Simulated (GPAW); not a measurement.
A run of GPAW 26.7.0 is set up as follows.

File run.py:

```python
from ase import Atoms
from ase.dft.bandgap import bandgap
from ase.io import write
from ase.units import GPa
from gpaw import GPAW, PW, setup_paths

setup_paths.insert(0, '.')

atoms = Atoms(['Mo', 'Ti', 'C', 'C'],
              cell=[[1.5320962146, 0.8845561619, 5.0567002039],
                    [-1.5320962146, 0.8845561619, 5.0567002039],
                    [0.0, -1.7691123239, 5.0567002039]],
              scaled_positions=[[0.5, 0.5, 0.5],
                                [0.0, 0.0, 0.0],
                                [0.25147, 0.25147, 0.25147],
                                [0.74853, 0.74853, 0.74853]],
              pbc=True)

calc = GPAW(mode=PW(600),
            xc='PBEsol',
            kpts={'size': (8, 8, 8), 'gamma': True},
            occupations={'name': 'fermi-dirac', 'width': 0.05},
            nbands=33,
            maxiter=120,
            txt='gpaw.txt')
atoms.calc = calc
energy = atoms.get_potential_energy()
forces = atoms.get_forces()
stress = atoms.get_stress()
calc.write('gs.gpw')
write('result.traj', atoms)
print(f'Energy: {energy:.6f} eV')
print('Forces (eV/A):')
print(forces.round(4))
print('Stress (GPa):', (stress / GPa).round(3))
print('Fermi level:', round(calc.get_fermi_level(), 4), 'eV')
print(f'Gap: {bandgap(calc)[0]:.4f} eV, direct: {bandgap(calc, direct=True)[0]:.4f} eV')
```

Potentials or basis: PAW data sets generated in the run's folder for this functional, pw.

Launch:

```bash
$ gpaw-setup -f PBEsol C Mo Ti
$ OMP_NUM_THREADS=1 python run.py
```

Predict the band gap on the k mesh.

none (metal or under the smearing width).

Estimate the largest force.

0.251 eV/Å.

Forces in eV/Å, atoms in the order of the input:
```
Mo   0.000  0.000  0.000
Ti   0.000  0.000  0.000
C    0.000  0.000 -0.251
C    0.000  0.000  0.251
```

Caveat: the cutoff is short for stress and forces, so pressures can be off by a GPa or more; the program warned that so skewed a cell can give wrong results.

Timing: a run of the PBEsol single point behind this (4 atoms in its input) took 3.3 min of wall time on one thread of AMD EPYC (Zen 3). The host was shared, so the time is rough.
